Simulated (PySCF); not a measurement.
# From one method to the next for PbI

Starting from one script, swap the method and compare what comes out for PbI.

The runs use PySCF 2.14.0; method and basis as typed in the scripts.

6 further runs of the same task are left out: 3 for a known fault of the program, 3 that didn't finish.

**1. The system as given**

PbI: 2 atoms, charge 0, spin multiplicity 2.

Bond lengths: Pb1–I2 2.705 Å.

**2. Base script**

Input file input.py:

```python
from pyscf import gto, dft

mol = gto.M(
    atom='Pb 0 0 0; I 0 0 2.705',
    basis='sbkjc',
    ecp={'Pb': 'sbkjc', 'I': 'sbkjc'},
    charge=0,
    spin=1,
    verbose=4,
)
mf = dft.UKS(mol, xc='m06')
mf.kernel()
mf.dip_moment()
print('orbital energies (hartree):', [e[max(0, n-3):n+3].round(4) for e, n in zip(mf.mo_energy, mol.nelec)])
```

The run is started by

```bash
OMP_NUM_THREADS=1 python input.py
```

The program printed:

```text
PySCF version 2.14.0

[INPUT] verbose = 4
[INPUT] num. atoms = 2
[INPUT] num. electrons = 11
[INPUT] charge = 0
[INPUT] spin (= nelec alpha-beta = 2S) = 1
[INPUT] symmetry False subgroup None
[INPUT] Mole.unit = angstrom
[INPUT] Symbol           X                Y                Z      unit          X                Y                Z       unit  Magmom
[INPUT]  1 Pb     0.000000000000   0.000000000000   0.000000000000 AA    0.000000000000   0.000000000000   0.000000000000 Bohr   0.0
[INPUT]  2 I      0.000000000000   0.000000000000   2.705000000000 AA    0.000000000000   0.000000000000   5.111709166948 Bohr   0.0

nuclear repulsion = 5.47761992819224
number of shells = 8
number of NR pGTOs = 40
number of NR cGTOs = 16
basis = sbkjc
ecp = {'Pb': 'sbkjc', 'I': 'sbkjc'}

******** <class 'pyscf.dft.uks.UKS'> ********
method = UKS
initial guess = minao
damping factor = 0
level_shift factor = 0
DIIS = <class 'pyscf.scf.diis.CDIIS'>
diis_start_cycle = 1
diis_space = 8
diis_damp = 0
SCF conv_tol = 1e-09
SCF conv_tol_grad = None
SCF max_cycles = 50
direct_scf = True
direct_scf_tol = 1e-13
number electrons alpha = 6  beta = 5
XC library pyscf.dft.libxc version 7.0.0
    S. Lehtola, C. Steigemann, M. J.T. Oliveira, and M. A.L. Marques.,  SoftwareX 7, 1–5 (2018)
XC functionals = m06
    Y. Zhao and D. G. Truhlar.,  Theor. Chem. Acc. 120, 215 (2008)
    Y. Zhao and D. G. Truhlar.,  Theor. Chem. Acc. 120, 215 (2008)
radial grids:
    Treutler-Ahlrichs [JCP 102, 346 (1995); DOI:10.1063/1.469408] (M4) radial grids

becke partition: Becke, JCP 88, 2547 (1988); DOI:10.1063/1.454033
pruning grids: <function nwchem_prune>
grids dens level: 3
symmetrized grids: False
atomic radii adjust function: <function treutler_atomic_radii_adjust>
small_rho_cutoff = 0
Set gradient conv threshold to 3.16228e-05
tot grids = 45192
init E= -14.6118624710671

[... the frontier-level lines of each cycle are left out ...]

cycle= 1 E= -14.8920208296037  delta_E= -0.28  |g|= 0.154  |ddm|= 1.82
cycle= 2 E= -14.9079732433817  delta_E= -0.016  |g|= 0.111  |ddm|= 0.722
cycle= 3 E= -14.9212093436299  delta_E= -0.0132  |g|= 0.0425  |ddm|= 0.341
cycle= 4 E= -14.923880227475  delta_E= -0.00267  |g|= 0.00177  |ddm|= 0.103
cycle= 5 E= -14.9238899517129  delta_E= -9.72e-06  |g|= 0.000475  |ddm|= 0.0118
cycle= 6 E= -14.9238905415372  delta_E= -5.9e-07  |g|= 7.98e-05  |ddm|= 0.00228
cycle= 7 E= -14.9238905670707  delta_E= -2.55e-08  |g|= 1.42e-05  |ddm|= 0.000513
cycle= 8 E= -14.9238905692986  delta_E= -2.23e-09  |g|= 6.45e-06  |ddm|= 0.000177
cycle= 9 E= -14.9238905708642  delta_E= -1.57e-09  |g|= 6.21e-06  |ddm|= 0.000159
cycle= 10 E= -14.9238905727107  delta_E= -1.85e-09  |g|= 6.2e-06  |ddm|= 0.000188
cycle= 11 E= -14.9238905746413  delta_E= -1.93e-09  |g|= 6.2e-06  |ddm|= 0.000197
cycle= 12 E= -14.9238905757479  delta_E= -1.11e-09  |g|= 6.2e-06  |ddm|= 0.000113
cycle= 13 E= -14.9238905766039  delta_E= -8.56e-10  |g|= 6.2e-06  |ddm|= 8.73e-05
Extra cycle  E= -14.9238905779934  delta_E= -1.39e-09  |g|= 6.2e-06  |ddm|= 0.000142
converged SCF energy = -14.9238905779934  <S^2> = 0.75037733  2S+1 = 2.0003773
Dipole moment(X, Y, Z, Debye):  0.00000,  0.00000, -2.64452
orbital energies (hartree): [array([-0.287 , -0.2843, -0.1666, -0.114 , -0.0385,  0.0581]), array([-0.2905, -0.2846, -0.2784, -0.1151, -0.1029, -0.035 ])]
```

Wall time 2.3 s (1 thread of Arm Neoverse V2, shared host).

In short: E(SCF) = -14.923891 Eh, 13 cycles, ⟨S²⟩ = 0.750, μ = 2.64 D.

The bond length is a typed value, not an optimised one.

**3. MP2 (UHF)**

Variant 1 changes step after the SCF: none → mp2; SCF type: UKS → UHF; functional: m06 → none (Hartree–Fock).

Edit input.py of step 2 so:

```diff
@@ -1,2 +1,2 @@
-from pyscf import gto, dft
+from pyscf import gto, scf, mp
 
@@ -10,4 +10,5 @@
 )
-mf = dft.UKS(mol, xc='m06')
+mf = scf.UHF(mol)
 mf.kernel()
+mp.MP2(mf).kernel()
 mf.dip_moment()
```

The run is started by

```bash
OMP_NUM_THREADS=1 python input.py
```

The program printed:

```text
[... 20 set-up lines left out, the same as in an earlier log ...]
******** <class 'pyscf.scf.uhf.UHF'> ********
method = UHF
[... 14 set-up lines left out, the same as in an earlier log ...]
init E= -14.1340495527264

[... the frontier-level lines of each cycle are left out ...]

cycle= 1 E= -14.6125938753975  delta_E= -0.479  |g|= 0.0867  |ddm|= 1.58
cycle= 2 E= -14.6268429669247  delta_E= -0.0142  |g|= 0.0267  |ddm|= 0.363
cycle= 3 E= -14.628488669908  delta_E= -0.00165  |g|= 0.011  |ddm|= 0.103
cycle= 4 E= -14.6289457828545  delta_E= -0.000457  |g|= 0.00271  |ddm|= 0.0832
cycle= 5 E= -14.6289751277879  delta_E= -2.93e-05  |g|= 0.00081  |ddm|= 0.022
cycle= 6 E= -14.6289779576987  delta_E= -2.83e-06  |g|= 0.000373  |ddm|= 0.00423
cycle= 7 E= -14.628978831387  delta_E= -8.74e-07  |g|= 0.000108  |ddm|= 0.00328
cycle= 8 E= -14.6289789002712  delta_E= -6.89e-08  |g|= 3.05e-05  |ddm|= 0.00104
cycle= 9 E= -14.6289789049515  delta_E= -4.68e-09  |g|= 8.4e-06  |ddm|= 0.000292
cycle= 10 E= -14.6289789052859  delta_E= -3.34e-10  |g|= 2.72e-06  |ddm|= 5.92e-05
Extra cycle  E= -14.6289789053122  delta_E= -2.63e-11  |g|= 1.61e-06  |ddm|= 8.26e-06
converged SCF energy = -14.6289789053122  <S^2> = 0.75269594  2S+1 = 2.0026941

******** <class 'pyscf.mp.ump2.UMP2'> ********
nocc = (np.int64(6), np.int64(5)), nmo = (16, 16)
E(UMP2) = -14.6630516317607  E_corr = -0.0340727264484914
E(SCS-UMP2) = -14.6644376988136  E_corr = -0.0354587935014058
E_corr(same-spin) = -0.00626362873475068
E_corr(oppo-spin) = -0.0278090977137407
Dipole moment(X, Y, Z, Debye):  0.00000,  0.00000, -4.01884
orbital energies (hartree): [array([-0.3696, -0.3665, -0.2607, -0.0305,  0.0427,  0.1488]), array([-0.3677, -0.362 , -0.3608, -0.0133,  0.0169,  0.0539])]
```

Run time: 0.73 s. Hardware: 1 thread of Arm Neoverse V2, shared host.

Result: E(SCF) = -14.628979 Eh, 10 cycles, E(MP2) − E(SCF) = -0.03407 Eh, ⟨S²⟩ = 0.753, μ = 4.02 D (of the SCF density).

**4. O3lyp**

Variant 2 changes functional: m06 → o3lyp.

Edit input.py of step 2 so:

```diff
@@ -10,3 +10,3 @@
 )
-mf = dft.UKS(mol, xc='m06')
+mf = dft.UKS(mol, xc='o3lyp')
 mf.kernel()
```

The run is started by

```bash
OMP_NUM_THREADS=1 python input.py
```

The program printed:

```text
[... 37 set-up lines left out, the same as in an earlier log ...]
XC functionals = o3lyp
    W.-M. Hoe, A. J. Cohen, and N. C. Handy.,  Chem. Phys. Lett. 341, 319–328 (2001)
    A. J. Cohen and N. C. Handy.,  Mol. Phys. 99, 607 (2001)
[... 11 set-up lines left out, the same as in an earlier log ...]
init E= -14.6996238052506

[... the frontier-level lines of each cycle are left out ...]

cycle= 1 E= -14.9471602452897  delta_E= -0.248  |g|= 0.171  |ddm|= 1.79
cycle= 2 E= -14.946969943634  delta_E= 0.00019  |g|= 0.16  |ddm|= 0.794
cycle= 3 E= -14.9804152393233  delta_E= -0.0334  |g|= 0.0405  |ddm|= 0.479
cycle= 4 E= -14.9829263485659  delta_E= -0.00251  |g|= 0.00122  |ddm|= 0.104
cycle= 5 E= -14.9829318742223  delta_E= -5.53e-06  |g|= 0.000304  |ddm|= 0.00748
cycle= 6 E= -14.9829323000447  delta_E= -4.26e-07  |g|= 8.29e-05  |ddm|= 0.00194
cycle= 7 E= -14.9829323320457  delta_E= -3.2e-08  |g|= 1.34e-05  |ddm|= 0.000626
cycle= 8 E= -14.982932332562  delta_E= -5.16e-10  |g|= 1.46e-06  |ddm|= 7.56e-05
Extra cycle  E= -14.982932332561  delta_E= 9.98e-13  |g|= 2.04e-06  |ddm|= 9.54e-06
converged SCF energy = -14.982932332561  <S^2> = 0.75149255  2S+1 = 2.001492
Dipole moment(X, Y, Z, Debye):  0.00000,  0.00000, -2.67342
orbital energies (hartree): [array([-0.268 , -0.2666, -0.16  , -0.1302, -0.0498,  0.072 ]), array([-0.2786, -0.2674, -0.2592, -0.1187, -0.0949, -0.0424])]
```

It took 1.3 s on 1 thread of Arm Neoverse V2, shared host.

Result: E(SCF) = -14.982932 Eh, 8 cycles, ⟨S²⟩ = 0.751, μ = 2.67 D.

**5. Pbe**

Variant 3 changes functional: m06 → pbe.

Edit input.py of step 2 so:

```diff
@@ -10,3 +10,3 @@
 )
-mf = dft.UKS(mol, xc='m06')
+mf = dft.UKS(mol, xc='pbe')
 mf.kernel()
```

The run is started by

```bash
OMP_NUM_THREADS=1 python input.py
```

The program printed:

```text
[... 37 set-up lines left out, the same as in an earlier log ...]
XC functionals = pbe
    J. P. Perdew, K. Burke, and M. Ernzerhof.,  Phys. Rev. Lett. 77, 3865 (1996)
    J. P. Perdew, K. Burke, and M. Ernzerhof.,  Phys. Rev. Lett. 78, 1396 (1997)
    J. P. Perdew, K. Burke, and M. Ernzerhof.,  Phys. Rev. Lett. 77, 3865 (1996)
    J. P. Perdew, K. Burke, and M. Ernzerhof.,  Phys. Rev. Lett. 78, 1396 (1997)
[... 11 set-up lines left out, the same as in an earlier log ...]
init E= -14.718709568963

[... the frontier-level lines of each cycle are left out ...]

cycle= 1 E= -14.9212593474117  delta_E= -0.203  |g|= 0.233  |ddm|= 1.84
cycle= 2 E= -14.8810947545679  delta_E= 0.0402  |g|= 0.254  |ddm|= 1.12
cycle= 3 E= -14.980408332432  delta_E= -0.0993  |g|= 0.051  |ddm|= 0.811
cycle= 4 E= -14.984221255098  delta_E= -0.00381  |g|= 0.00484  |ddm|= 0.141
cycle= 5 E= -14.9842666675844  delta_E= -4.54e-05  |g|= 0.00136  |ddm|= 0.022
cycle= 6 E= -14.9842695278689  delta_E= -2.86e-06  |g|= 0.000143  |ddm|= 0.00322
cycle= 7 E= -14.9842695670762  delta_E= -3.92e-08  |g|= 4.23e-05  |ddm|= 0.000599
cycle= 8 E= -14.9842695699733  delta_E= -2.9e-09  |g|= 1.5e-06  |ddm|= 0.000113
cycle= 9 E= -14.9842695699775  delta_E= -4.19e-12  |g|= 3.48e-07  |ddm|= 6.28e-06
Extra cycle  E= -14.9842695699768  delta_E= 6.25e-13  |g|= 7.45e-07  |ddm|= 2.55e-06
converged SCF energy = -14.9842695699768  <S^2> = 0.75181977  2S+1 = 2.0018189
Dipole moment(X, Y, Z, Debye):  0.00000, -0.00000, -2.40048
orbital energies (hartree): [array([-0.2566, -0.2525, -0.1487, -0.1456, -0.0632,  0.0677]), array([-0.2672, -0.2557, -0.2463, -0.1318, -0.1042, -0.0525])]
```

It took 1.2 s on 1 thread of Arm Neoverse V2, shared host.

Outcome: E(SCF) = -14.984270 Eh, 9 cycles, ⟨S²⟩ = 0.752, μ = 2.40 D.

**6. RKS**


Input file input.py:

```python
from pyscf import gto, dft

mol = gto.M(
    atom='Pb 0 0 0; I 0 0 2.705',
    basis='sbkjc',
    ecp={'Pb': 'sbkjc', 'I': 'sbkjc'},
    charge=0,
    spin=1,
    verbose=4,
)
mf = dft.RKS(mol, xc='m06')
mf.kernel()
mf.dip_moment()
print('orbital energies (hartree):', mf.mo_energy[..., max(0, mol.nelec[1]-3):mol.nelec[0]+3].round(4))
```

The run is started by

```bash
OMP_NUM_THREADS=1 python input.py
```

The program printed (excerpt; [...] marks lines left out):

```text
[lines on the frontier levels of each cycle are left out]
[... 20 set-up lines left out, the same as in an earlier log ...]
******** <class 'pyscf.dft.roks.ROKS'> ********
method = ROKS
[... 12 set-up lines left out, the same as in an earlier log ...]
num. doubly occ = 5  num. singly occ = 1
[... 16 set-up lines left out, the same as in an earlier log ...]
init E= -14.6118624710671

cycle= 1 E= -14.8920206058146  delta_E= -0.28  |g|= 0.212  |ddm|= 1.82
cycle= 2 E= -14.9074100770199  delta_E= -0.0154  |g|= 0.157  |ddm|= 0.73
cycle= 3 E= -14.9208791737319  delta_E= -0.0135  |g|= 0.0603  |ddm|= 0.348
cycle= 4 E= -14.9238196311672  delta_E= -0.00294  |g|= 0.00205  |ddm|= 0.108
cycle= 5 E= -14.9238244512814  delta_E= -4.82e-06  |g|= 0.000517  |ddm|= 0.0089
cycle= 6 E= -14.9238246782777  delta_E= -2.27e-07  |g|= 5.91e-05  |ddm|= 0.00124
cycle= 7 E= -14.9238246858075  delta_E= -7.53e-09  |g|= 8.37e-06  |ddm|= 0.00041
cycle= 8 E= -14.9238246897531  delta_E= -3.95e-09  |g|= 6.87e-06  |ddm|= 0.000405
cycle= 9 E= -14.9238246936712  delta_E= -3.92e-09  |g|= 6.84e-06  |ddm|= 0.000407
cycle= 10 E= -14.9238246969581  delta_E= -3.29e-09  |g|= 6.84e-06  |ddm|= 0.000341
cycle= 11 E= -14.9238246980283  delta_E= -1.07e-09  |g|= 6.84e-06  |ddm|= 0.000111
cycle= 12 E= -14.9238246989482  delta_E= -9.2e-10  |g|= 6.84e-06  |ddm|= 9.55e-05
Extra cycle  E= -14.9238247024309  delta_E= -3.48e-09  |g|= 6.84e-06  |ddm|= 0.000362
converged SCF energy = -14.9238247024309
Dipole moment(X, Y, Z, Debye):  0.00000,  0.00000, -2.64948
orbital energies (hartree): [-0.2931 -0.2845 -0.2826 -0.1346 -0.1145 -0.0366  0.0645]
```

Wall time 2.2 s (1 thread of Arm Neoverse V2, shared host).

Result: E(SCF) = -14.923825 Eh (+0.0018 eV from the base), 12 cycles, μ = 2.65 D.

**7. All runs together**

```csv
run,E(SCF) (hartree),from base (eV),cycles,"gap, α spin (eV)",SCF dipole (D),after the SCF
base,-14.923891,0,13,1.43,2.64,n/a
MP2 (UHF),-14.628979,not comparable,10,6.26,4.02,MP2 correlation -0.927 eV
o3lyp,-14.982932,not comparable,8,0.81,2.67,n/a
pbe,-14.984270,not comparable,9,0.08,2.40,n/a
RKS,-14.923825,+0.0018,12,n/a,2.65,n/a
```

Wall time on 1 thread of Arm Neoverse V2, shared host, start-up included: base 2.3 s; MP2 (UHF) 0.73 s; o3lyp 1.3 s; pbe 1.2 s; RKS 2.2 s.

**Reading.** The α-spin gap between the frontier levels is 0.1 eV with pbe (0 % exact exchange) and 1.4 eV with m06 (27 %): exact exchange opens it. A lower total energy from another functional means nothing by itself.
